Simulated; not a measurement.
# Si3P2: a trial structure relaxed, part 2 of 2

Where does this trial cell of Si3P2 go when cell and atoms are let free?

DFT PBE, scalar-relativistic, plane waves, PAW. Earlier steps stand in the parts before.

### Step 4. Relaxation on the finer mesh

The end of the coarse run is made exact in the group found at a tolerance of 0.06 Å and reduced to its primitive cell.

input.yaml reads:

```yaml
crystal:
  lattice:
    - [4.3492009978, 0.0, 0.0]
    - [-2.1746004989, 3.7665185503, 0.0]
    - [0.0, 0.0, 4.9481634987]
  atoms:
    - { symbol: Si, position: [0.6666666667, 0.3333333333, 0.2432041857] }
    - { symbol: Si, position: [0.3333333333, 0.6666666667, 0.7567958143] }
    - { symbol: Si, position: [0.0, 0.0, 0.0] }
    - { symbol: P, position: [0.6666666667, 0.3333333333, 0.7559080472] }
    - { symbol: P, position: [0.3333333333, 0.6666666667, 0.2440919528] }
basis:
  ecutwfc: 420
kpoints:
  mp_grid: { grid: [12, 12, 8] }
hamiltonian:
  xc: pbe
scf:
  occupations: { method: gaussian, width: 0.1 }
output:
  forces: true
  stress: true
  eigenvalues: true
  write_density: true
  write_potential: true
  elf: true
  volumetric_format: npy
relax:
  adjacent_minimum: "off"
  f_tol: 0.01
  max_steps: 80
  cell: { stress_tol: 0.05 }
```

The run is started by

```bash
> dft run input.yaml --threads 1 --pin off --max-ram 2560MiB --backend cpu --events-out ev --progress --plain --runs-dir out
```

Standard output, cut to the lines that bear on the results:

```text
Warning: RAYON_NUM_THREADS=1 ignored (pool sized by the plan → 1); use --threads N
[...]
Pseudopotentials: kind: paw
Pseudopotential: Si, paw, valence charge 4, recommended cutoff 420 eV (normal), Si.paw
Pseudopotential: P, paw, valence charge 5, recommended cutoff 420 eV (normal), P.paw
Functional definition: PBE
[...]
Crystal: 5 atoms, lattice volume = 81.058 Å³
Basis set: ecut = 420 eV, 1583 PW (Γ), exchange–correlation on 60×60×72 points (8 copies of the dense FFT grid, shifted against one another)
Bands: 16, of which v1, the nominal top of the filled ones, is band 11 counted from 1 (10 counted from 0)
Symmetry: 12 space group operations
Space group: P-3m1 (ITA 164), of the structure as read, at distance tolerance 4.3e-5 Å
k-points: 131 of 1152
[...]
SCF iter   1: F=—  HF=-3417.006562 eV  |F-HF|=—  |Δ(HF+E_count)|=         —  Δρ=2.69e-3  dr2=7.25e-3  ethr=1.77e-3  ⟨swp⟩=6.8  Hψ=14074  notcnv=0
[...]
--- Relaxed structure (4 steps of the walk, 4 accepted, 1 SCFs on fresh bases) ---
  F+E_penalty+E_count = -3417.01886999 eV   max|allowed force component| = 7.182e-3 eV/Å   (the final SCF, on the basis selected at the relaxed cell)
  cell:  # Å, volume = 80.0169 Å³
    - [4.319171808836817, 3.3027911296215165e-32, -3.3282871099489154e-18]
    - [-2.1595859044184085, 3.7405125097622687, 1.6641435549744685e-18]
    - [-3.786651570917251e-18, 1.409173971466975e-32, 4.952790605393456]
  atoms:
    - { symbol: Si, position: [0.6666666666666666, 0.3333333333333333, 0.24931849708595819] }
    - { symbol: Si, position: [0.3333333333333333, 0.6666666666666666, 0.7506815029140418] }
    - { symbol: Si, position: [-1.3223968617873897e-34, -4.601960475728409e-35, 0.0] }
    - { symbol: P, position: [0.6666666666666666, 0.3333333333333333, 0.7535339863822431] }
    - { symbol: P, position: [0.3333333333333333, 0.6666666666666666, 0.24646601361775713] }
```

It took 21 s on 1 thread of AMD EPYC 9R45 (Zen 5), shared host; peak memory 0.51 GiB.

Step by step:

```
step  E - E(step 1) (eV/cell)  largest force component (eV/Å)  pressure (GPa)  volume (Å³)
   1                   0.0000                          0.2093           -0.60        81.06
   2                  -0.0080                          0.1392           -0.15        80.46
   3                  -0.0122                          0.0369            0.07        80.02
   4                  -0.0125                          0.0072            0.03        80.02
   5                  -0.0124                          0.0072            0.02        80.02
```

Step 1 is the start. Step 5 repeats the geometry before it on a plane-wave basis chosen anew for that cell, so its energy need not be comparable with the rows above.

|  | before | after | change |
| --- | --- | --- | --- |
| a (Å) | 4.349 | 4.319 | -0.7 % |
| b (Å) | 4.349 | 4.319 | -0.7 % |
| c (Å) | 4.948 | 4.953 | +0.1 % |
| volume (Å³/atom) | 16.21 | 16.00 | -1.3 % |
| shortest distance (Å) | 2.411 | 2.456 | +1.8 % |
| space group (0.01 Å) | P-3m1 | P-3m1 | same |

Forces and stress were held to the start's 12 operations: a distortion of lower symmetry was not tested.

Density in a lattice plane of the grid's cell (edges 4.32 and 4.95 Å, at 0.333 of the third edge), which holds Si and P.

Values in e/Å³, 12 rows by 10 columns:
```
0.21 0.24 0.25 0.21 0.23 0.39 0.65 0.69 0.48 0.26
0.25 0.25 0.26 0.24 0.32 0.60 0.56 0.49 0.65 0.40
0.25 0.22 0.22 0.24 0.37 0.67 0.26 0.12 0.61 0.46
0.19 0.16 0.16 0.17 0.28 0.58 0.59 0.53 0.63 0.36
0.11 0.09 0.09 0.10 0.16 0.35 0.61 0.66 0.44 0.21
0.08 0.07 0.07 0.08 0.11 0.23 0.39 0.43 0.28 0.14
0.11 0.10 0.10 0.11 0.15 0.26 0.40 0.42 0.31 0.18
0.19 0.17 0.18 0.18 0.24 0.35 0.28 0.25 0.35 0.28
0.25 0.25 0.25 0.25 0.31 0.39 0.15 0.09 0.33 0.35
0.25 0.27 0.27 0.25 0.28 0.37 0.28 0.25 0.36 0.31
0.21 0.25 0.26 0.22 0.21 0.29 0.41 0.43 0.33 0.23
0.18 0.23 0.25 0.20 0.18 0.26 0.42 0.45 0.31 0.19
```
Columns run along the first of these edges and rows up along the second, over one cell in 10 and 12 even steps from the bottom left corner. Atoms in the plane (fractional): Si at (0.67, 0.25), P at (0.67, 0.75).

ELF in the same plane.

Values, 12 rows by 10 columns:
```
0.27 0.42 0.46 0.31 0.30 0.61 0.82 0.84 0.70 0.37
0.41 0.49 0.52 0.42 0.53 0.74 0.37 0.26 0.67 0.62
0.50 0.50 0.51 0.49 0.66 0.76 0.06 0.01 0.53 0.73
0.41 0.38 0.39 0.39 0.58 0.77 0.46 0.35 0.72 0.66
0.18 0.18 0.20 0.18 0.31 0.66 0.84 0.87 0.74 0.42
0.08 0.10 0.11 0.09 0.15 0.46 0.76 0.80 0.58 0.22
0.18 0.20 0.21 0.18 0.27 0.55 0.75 0.78 0.63 0.35
0.41 0.38 0.38 0.39 0.54 0.64 0.45 0.45 0.57 0.61
0.50 0.46 0.46 0.48 0.64 0.65 0.40 0.50 0.52 0.69
0.41 0.43 0.45 0.41 0.51 0.60 0.37 0.35 0.53 0.57
0.27 0.38 0.40 0.30 0.28 0.48 0.69 0.72 0.57 0.33
0.22 0.37 0.40 0.26 0.19 0.41 0.73 0.78 0.54 0.22
```
Columns run along the first of these edges and rows up along the second, over one cell in 10 and 12 even steps from the bottom left corner. Atoms in the plane (fractional): Si at (0.67, 0.25), P at (0.67, 0.75).

Both are smooth fields of the valence electrons: close to the nuclei they are not physical.

The highest ELF values outside the cores: 0.89 in the shell around P, 0.8 Å from P; 0.86 on the P–Si line, 0.8 Å from P; 0.83 on the Si–P line, 1.0 Å from Si.

### Step 5. Changing settings: xc pbesol, scf.algorithm direct_min, ecutwfc left out

input.yaml reads:

```yaml
crystal:
  lattice:
    - [4.3191718088, 0.0, 0.0]
    - [-2.1595859044, 3.7405125098, 0.0]
    - [0.0, 0.0, 4.9527906054]
  atoms:
    - { symbol: Si, position: [0.6666666667, 0.3333333333, 0.2493184971] }
    - { symbol: Si, position: [0.3333333333, 0.6666666667, 0.7506815029] }
    - { symbol: Si, position: [0.0, 0.0, 0.0] }
    - { symbol: P, position: [0.6666666667, 0.3333333333, 0.7535339864] }
    - { symbol: P, position: [0.3333333333, 0.6666666667, 0.2464660136] }
kpoints:
  mp_grid: { grid: [12, 12, 8] }
hamiltonian:
  xc: pbesol
scf:
  occupations: { method: gaussian, width: 0.1 }
  algorithm: direct_min
output:
  forces: true
  eigenvalues: true
  stress: true
```

The run is started by

```bash
> dft run input.yaml --threads 1 --pin off --max-ram 2560MiB --backend cpu --events-out ev --progress --plain --runs-dir out
```

Standard output, cut to the lines that bear on the results:

```text
Warning: RAYON_NUM_THREADS=1 ignored (pool sized by the plan → 1); use --threads N
[...]
[... 3 set-up lines as earlier in the session ...]
Functional definition: PBEsol
[...]
Crystal: 5 atoms, lattice volume = 80.017 Å³
Basis set: ecut = 420 eV, 1523 PW (Γ), exchange–correlation on 60×60×72 points (8 copies of the dense FFT grid, shifted against one another)
Bands: 16, of which v1, the nominal top of the filled ones, is band 11 counted from 1 (10 counted from 0)
[... 2 set-up lines as earlier in the session ...]
k-points: 131 of 1152
[...]
SCF iter   1: F=—  HF=-3343.266726 eV  |F-HF|=—  |Δ(HF+E_count)|=         —  Δρ=2.83e-3  dr2=7.73e-3  ethr=1.77e-3  ⟨swp⟩=9.7  Hψ=11649  notcnv=2
[...]
Free energy (F): -3343.266366 eV
[...]
E sigma→0 (E₀):  -3343.262361 eV
Entropy (-TS):   -0.008009 eV (-1.602 meV/atom)
Fermi energy:    9.522632 eV
[...]
--- Forces (eV/Å), atoms counted from 1 ---
  atom   1  Si     0.00000000    -0.00000000     0.01190143
  atom   2  Si     0.00000000     0.00000000    -0.01190143
  atom   3  Si     0.00000000     0.00000000     0.00000000
  atom   4  P      0.00000000    -0.00000000     0.00866334
  atom   5  P      0.00000000     0.00000000    -0.00866334
[...]
--- Stress (GPa, compression-positive) ---
       -2.654366       0.000000       0.000000
       -0.000000      -2.654366      -0.000000
        0.000000      -0.000000      -2.709850
  P = ⅓ Tr σ = -2.6729 GPa (-26.729 kbar)
--- Band table (eV; the first three rows and the last of 131) ---
  k-point 0: bands = ["-5.6353", "-1.1477", "1.3073", "3.1918", "4.2165", "4.2165", "5.8080", "5.8080", "6.0245", "7.3527", "8.0459", "8.0459", "9.1221", "11.2660", "11.2660", "11.9129"]
[...]
```

Wall time 12 s (1 thread of AMD EPYC 9R45 (Zen 5), shared host); peak memory 0.64 GiB.

| run | ending | energy change | pressure (GPa) | gap (eV) | force (eV/Å) | cycles | time |
| --- | --- | --- | --- | --- | --- | --- | --- |
| step 4 | converged | - | 0.0 | 0.00 | 0.01 | - | 21 s |
| variant | converged | not comparable | -2.7 | 0.00 | 0.01 | 6 | 12 s |

After a change of functional the difference of the totals has no physical meaning; the pressure goes from 0.0 to -2.7 GPa. At this fixed cell a lower pressure means that this functional prefers a smaller volume than the reference.

### Step 6. Outcome

The summary covers parts 1 to 2. Changes of volume or cell count from the first structure of part 1.

```
                              quantity                                                                       value
symmetry at the end (tolerance 0.05 Å)                                                 space group P-3m1 (No. 164)
                     conventional cell  a = 4.319 Å, b = 4.319 Å, c = 4.953 Å, α = 90.00°, β = 90.00°, γ = 120.00°
                                volume                                                               16.00 Å³/atom
     energy over the elements, black P                                                               +0.35 eV/atom
                       gap on the mesh                                                                none (metal)
```

**Reading.** The space group P-3m1 (No. 164) is kept, and the volume per atom shrinks by 12.9 % from the first guess. With a positive formation energy it can't be a ground state. No finished test with a distortion of lower symmetry is shown, so the end may be a saddle point.
